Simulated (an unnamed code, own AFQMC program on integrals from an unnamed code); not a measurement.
# The phosphorus atom (quartet): quantum Monte Carlo beside coupled cluster, def2-TZVP, part 2 of 2

unnamed code, Gaussian basis, and an in-house AFQMC program on its integrals; all values are calculated; def2-TZVP, frozen cores. Earlier steps stand in the parts before.

## Step 13: CCSDTQ on UHF

Contents of in.yaml:

```yaml
crystal:
  periodic: [false, false, false]
  atoms:
    - {symbol: P, position_ang: [0.000000, 0.000000, 0.000000]}
basis:
  gaussian: {orbitals: def2-TZVP}
magnetization: {spin_polarized: true, initial_magnetization: 3}
correlation: {method: ccsdtq, electrons: outside_noble_gas}
```

The run is started by

```sh
> dft run in.yaml --threads 1 --pin off --events-out ev --progress --plain --max-ram 15360MiB --backend cuda --devices 0, --max-vram 18GiB
```

The log of the run:

```text
Functional definition: HF
  name "HF"
  cite "Fock, Z. Phys. 61, 126 (1930) doi:10.1007/BF01340294"
  parent pbe
  exchange = exact_x
  correlation = 0
333 factors; integrals over basis functions are off by at most 4.4e-8 eV
mean field evaluation 1: about -9271.0905 eV, gradient 3.3e0 eV
mean field evaluation 2: about -9271.1045 eV, gradient 3.3e0 eV
mean field evaluation 4: about -9271.1872 eV, gradient 1.8e-1 eV
mean field evaluation 8: about -9271.1877 eV, gradient 2.4e-7 eV
mean field evaluation 16: about -9271.1877 eV, gradient 1.7e-6 eV
mean field -9271.18766968 eV, -340.7098626240 hartree, gradient 1.7e-6 eV, S^2 3.750121; 0 other end points of the search recorded, 0 dependent functions left out
5 core orbitals not correlated: weight in the atoms' cores, before any rotation towards them, 1.000 or more for the frozen orbitals, at most 0.000 for the correlated occupied ones
reference -9271.18766968 eV, -340.7098626240 hartree; 4, 1 occupied and 28, 31 virtual orbitals, 333 factors
second order -2.21454578 eV of doubles, -0.00000000 eV of singles
cycle   1  -2.60331705 eV  change   -3.9e-1 eV  update   5.2e-2
cycle   2  -2.85093386 eV  change   -2.5e-1 eV  update   2.1e-2
cycle   3  -2.83662331 eV  change    1.4e-2 eV  update   2.7e-3
cycle   4  -2.84388363 eV  change   -7.3e-3 eV  update   1.2e-3
cycle   5  -2.84278040 eV  change    1.1e-3 eV  update   2.1e-4
cycle   6  -2.84255889 eV  change    2.2e-4 eV  update   4.2e-5
cycle   7  -2.84256174 eV  change   -2.8e-6 eV  update   8.7e-6
cycle   8  -2.84258241 eV  change   -2.1e-5 eV  update   3.6e-6
cycle   9  -2.84258444 eV  change   -2.0e-6 eV  update   7.4e-7
cycle  10  -2.84258435 eV  change    8.5e-8 eV  update   1.2e-7
Total energy: -9274.03025403 eV, -340.8143256722 hartree
```

It took 3 s on 1 × NVIDIA H100 80GB HBM3 with 1 thread of AMD EPYC 7R13 (Zen 3), shared host.

From the report: ⟨S²⟩ of the determinant 3.750 (pure quartet: 3.75); correlation -2.8426 eV; T1 0.004; largest double amplitude 0.07.

## Step 14: Phaseless AFQMC, CISD trial on UHF

It reads the integrals that the CCSD(T) run on this determinant wrote.

The run is started by

```sh
> afqmc ham --method phaseless --trial cisd --walkers 4000 --populations 20 --least-time 60 --time-step 0.005 --steps-per-block 50 --equilibration-blocks 28 --max-blocks 4000 --target-error 8e-05 --factor-cut 1e-05 --start spin_pure --seed 5748 --release-times 0.24,0.5,1,1.5 --release-step 0.02 --release-every 3 --taylor-order 6
```

The log of the run:

```text
orbitals 32  electrons 4 1  factors 203 of 208
reference energy -340.70986259 Eh
CCSD correlation -0.09976733 Eh in 8 cycles, weight of the determinant in the CISD state 0.9358
energy of the start -340.809620 Eh
 block  time / (1/Eh)  mean weight  energy / Eh
     1     0.250  0.9999  -340.809810
     2     0.500  1.0000  -340.810541
     3     0.750  1.0000  -340.811324
     4     1.000  1.0000  -340.812040
     5     1.250  0.9999  -340.812447
     6     1.500  1.0000  -340.812899
     7     1.750  1.0001  -340.813229
     8     2.000  0.9999  -340.813285
     9     2.250  1.0001  -340.813560
    10     2.500  0.9999  -340.813823
    11     2.750  1.0000  -340.813880
    12     3.000  1.0001  -340.814112
    13     3.250  0.9998  -340.814137
    14     3.500  1.0001  -340.814119
    15     3.750  1.0000  -340.814075
    16     4.000  1.0003  -340.814086
    17     4.250  0.9999  -340.813920
    18     4.500  1.0001  -340.813954
    19     4.750  0.9999  -340.814054
    20     5.000  1.0001  -340.814134
    21     5.250  0.9999  -340.814174
    22     5.500  0.9999  -340.813921
    23     5.750  1.0000  -340.814157
    24     6.000  1.0003  -340.814262
    25     6.250  1.0000  -340.814122
    26     6.500  1.0000  -340.814088
    27     6.750  0.9998  -340.814180
    28     7.000  0.9996  -340.814017
    29     7.250  1.0000  -340.814227
    30     7.500  1.0000  -340.814347
    31     7.750  0.9999  -340.814287
    32     8.000  1.0000  -340.814230
    33     8.250  1.0000  -340.814049
    34     8.500  0.9999  -340.814303
    35     8.750  1.0002  -340.814188
    36     9.000  0.9999  -340.814124
    37     9.250  0.9998  -340.814210
    38     9.500  1.0000  -340.814276
    39     9.750  1.0000  -340.813987
    40    10.000  0.9999  -340.814054
    41    10.250  1.0000  -340.814149
    42    10.500  1.0000  -340.814282
    43    10.750  1.0000  -340.814142
    44    11.000  1.0000  -340.814158
    45    11.250  1.0001  -340.814185
    46    11.500  1.0001  -340.814193
    47    11.750  1.0001  -340.814100
    48    12.000  1.0000  -340.813963
    49    12.250  0.9997  -340.814218
    50    12.500  1.0001  -340.814017
    51    12.750  1.0001  -340.813731
    52    13.000  0.9999  -340.813933
    53    13.250  1.0000  -340.814038
    54    13.500  0.9999  -340.813982
    55    13.750  1.0000  -340.813985
    56    14.000  1.0001  -340.814168
    57    14.250  1.0002  -340.814297
    58    14.500  0.9998  -340.814243
    59    14.750  1.0002  -340.814349
    60    15.000  1.0001  -340.814248
    61    15.250  1.0000  -340.814264
    62    15.500  1.0000  -340.814007
    63    15.750  1.0000  -340.814004
    64    16.000  1.0000  -340.813963
    65    16.250  1.0001  -340.813754
    66    16.500  1.0002  -340.813902
    67    16.750  1.0000  -340.814126
    68    17.000  0.9998  -340.814311
    69    17.250  1.0000  -340.814273
    70    17.500  1.0000  -340.814360
    71    17.750  1.0000  -340.814267
    72    18.000  1.0000  -340.814434
    73    18.250  1.0001  -340.814405
    74    18.500  1.0000  -340.814390
    75    18.750  1.0001  -340.814416
    76    19.000  0.9999  -340.814326
    77    19.250  1.0000  -340.814368
    78    19.500  0.9999  -340.814280
error from the spread of 20 populations
released: time / (1/Eh)  energy / Eh  error  mean overlap
  0.24  -340.814184  0.000046  1.0022
  0.50  -340.814188  0.000030  1.0029
  1.00  -340.814288  0.000028  0.9994
  1.50  -340.814309  0.000030  0.9969
energy -340.814170 +/- 0.000048 Eh
```

Energy -9274.0260 ± 0.0013 eV. Caveats: constraint bias not in the error.

## Step 15: Phaseless AFQMC, single-determinant trial on UHF

It reads the integrals that the CCSD(T) run on this determinant wrote.

The run is started by

```sh
> afqmc ham --method phaseless --trial hf --walkers 4000 --populations 20 --least-time 40 --time-step 0.005 --steps-per-block 20 --equilibration-blocks 112 --max-blocks 4000 --target-error 0.00042 --factor-cut 1e-05 --start spin_pure --seed 9302 --taylor-order 6
```

The log of the run:

```text
orbitals 32  electrons 4 1  factors 203 of 208
reference energy -340.70986259 Eh
CCSD correlation -0.09976733 Eh in 8 cycles, weight of the determinant in the CISD state 0.9358
energy of the start -340.709863 Eh
 block  time / (1/Eh)  mean weight  energy / Eh
     1     0.100  1.0003  -340.726272
     2     0.200  1.0005  -340.738973
     3     0.300  1.0005  -340.749625
     4     0.400  1.0006  -340.758168
     5     0.500  1.0003  -340.765785
     6     0.600  1.0003  -340.772399
     7     0.700  1.0003  -340.777170
     8     0.800  1.0004  -340.781372
     9     0.900  1.0002  -340.785195
    10     1.000  1.0000  -340.788972
    15     1.500  1.0001  -340.800297
    22     2.200  1.0000  -340.806136
    29     2.900  1.0002  -340.812759
    36     3.600  1.0000  -340.812235
    43     4.300  1.0000  -340.814246
    50     5.000  0.9998  -340.813998
    57     5.700  1.0000  -340.813939
    64     6.400  1.0001  -340.816033
    71     7.100  1.0000  -340.815157
    78     7.800  1.0001  -340.814082
    85     8.500  1.0000  -340.814442
    92     9.200  0.9999  -340.813126
    99     9.900  1.0001  -340.813149
   106    10.600  0.9998  -340.814944
   113    11.300  0.9998  -340.814900
   120    12.000  0.9999  -340.816008
   127    12.700  1.0000  -340.814742
   134    13.400  1.0001  -340.816533
   141    14.100  1.0000  -340.815055
   148    14.800  1.0000  -340.814657
   155    15.500  1.0000  -340.815413
   162    16.200  0.9999  -340.816114
   169    16.900  1.0000  -340.813940
   176    17.600  1.0000  -340.813771
   183    18.300  0.9999  -340.812257
   190    19.000  1.0001  -340.814766
   197    19.700  1.0001  -340.814329
   204    20.400  1.0003  -340.816279
   211    21.100  1.0002  -340.818308
   218    21.800  0.9998  -340.817488
   225    22.500  1.0001  -340.813381
   232    23.200  1.0000  -340.814222
   239    23.900  0.9997  -340.813427
   246    24.600  1.0000  -340.813912
   253    25.300  0.9999  -340.813351
   260    26.000  0.9999  -340.815265
   267    26.700  1.0001  -340.812756
   274    27.400  1.0000  -340.812965
   281    28.100  1.0001  -340.813452
error from the spread of 20 populations
energy -340.814682 +/- 0.000388 Eh
```

Hardware: 1 × NVIDIA H100 80GB HBM3 with 2 threads of AMD EPYC 7R13 (Zen 3), shared host.

Energy -9274.0400 ± 0.0105 eV. Caveats: constraint bias not in the error.

## Step 16: Free-projection AFQMC, CISD trial on UHF

It reads the integrals that the CCSD(T) run on this determinant wrote.

The run is started by

```sh
> afqmc ham --method free --trial cisd --walkers 4000 --time-step 0.03 --max-blocks 4000 --target-error 0.00017 --factor-cut 1e-05 --seed 9136 --times 0,0.3,0.6,1.2,1.8,2.4,3.6,4.8,6 --taylor-order 8
```

The log of the run:

```text
orbitals 32  electrons 4 1  factors 203 of 208
reference energy -340.70986259 Eh
CCSD correlation -0.09976733 Eh in 8 cycles, weight of the determinant in the CISD state 0.9358
repeat  energy at the last time / Eh  error
    10  -340.814388  0.000067
    20  -340.814320  0.000045
    30  -340.814341  0.000038
time / (1/Eh)  energy / Eh  error  mean overlap
  0.00  -340.809621  0.000003  1.0684
  0.30  -340.812157  0.000010  1.0684
  0.60  -340.813219  0.000015  1.0690
  1.20  -340.814010  0.000019  1.0691
  1.80  -340.814187  0.000019  1.0717
  2.40  -340.814283  0.000023  1.0731
  3.60  -340.814332  0.000022  1.0767
  4.80  -340.814333  0.000030  1.0796
  6.00  -340.814334  0.000037  1.0847
energy -340.814334 +/- 0.000037 Eh
```

Hardware: 1 × NVIDIA H100 80GB HBM3 with 2 threads of AMD EPYC 7R13 (Zen 3), shared host.

Energy -9274.0305 ± 0.0010 eV. Caveats: remainder of the start not in the error.

## Step 17: AFQMC on the ladder

The full CI on restricted orbitals is not used as the yardstick for these unrestricted rows.

On the UHF determinant, counted from CCSDTQ (a yardstick, not exact):

```
                                                              level  energy (eV)  from CCSDTQ (meV)  statistical error (meV)
                                                                 HF   -9271.1877            +2842.6                               
                                                                MP2   -9273.4022             +628.0                               
                                                               CCSD   -9273.9025             +127.8                               
                                                            CCSD(T)   -9274.0048              +25.5                               
                                                           CCSDT(Q)   -9274.0297               +0.6                               
                                                             CCSDTQ   -9274.0303                0.0                               
              Phaseless AFQMC, CISD trial, step 0.005, 4000 walkers   -9274.0260               +4.2                      1.3
Phaseless AFQMC, single-determinant trial, step 0.005, 4000 walkers   -9274.0400               -9.7                     10.5
         Free-projection AFQMC, CISD trial, step 0.03, 4000 walkers   -9274.0305               -0.2                      1.0
```

The functionals' totals stand on their own zeros and serve differences with other points: PBE -9281.885 eV; r2SCAN -9285.557 eV; PBE0 -9282.758 eV; B3LYP -9286.718 eV; wB97M-V -9285.652 eV; B2PLYP -9282.974 eV.

## Step 18: Results

The summary covers parts 1 to 2.

```
                                                    quantity            value
                                  CCSD(T) on UHF from CCSDTQ        +25.5 meV
              Phaseless AFQMC, CISD trial on UHF from CCSDTQ   +4.2 ± 1.3 meV
Phaseless AFQMC, single-determinant trial on UHF from CCSDTQ  -9.7 ± 10.5 meV
        Free-projection AFQMC, CISD trial on UHF from CCSDTQ   -0.2 ± 1.0 meV
```

**Reading.** On UHF the phaseless walk with the CISD trial lies +4.2 meV from CCSDTQ, 3 times its error bar. Free projection has no constraint; at the last time it gives -0.2 ± 1.0 meV, and from a start that isn't spin pure other spins can mix in. Error bars are statistical and leave out the constraint, the time step and what remains of the start.
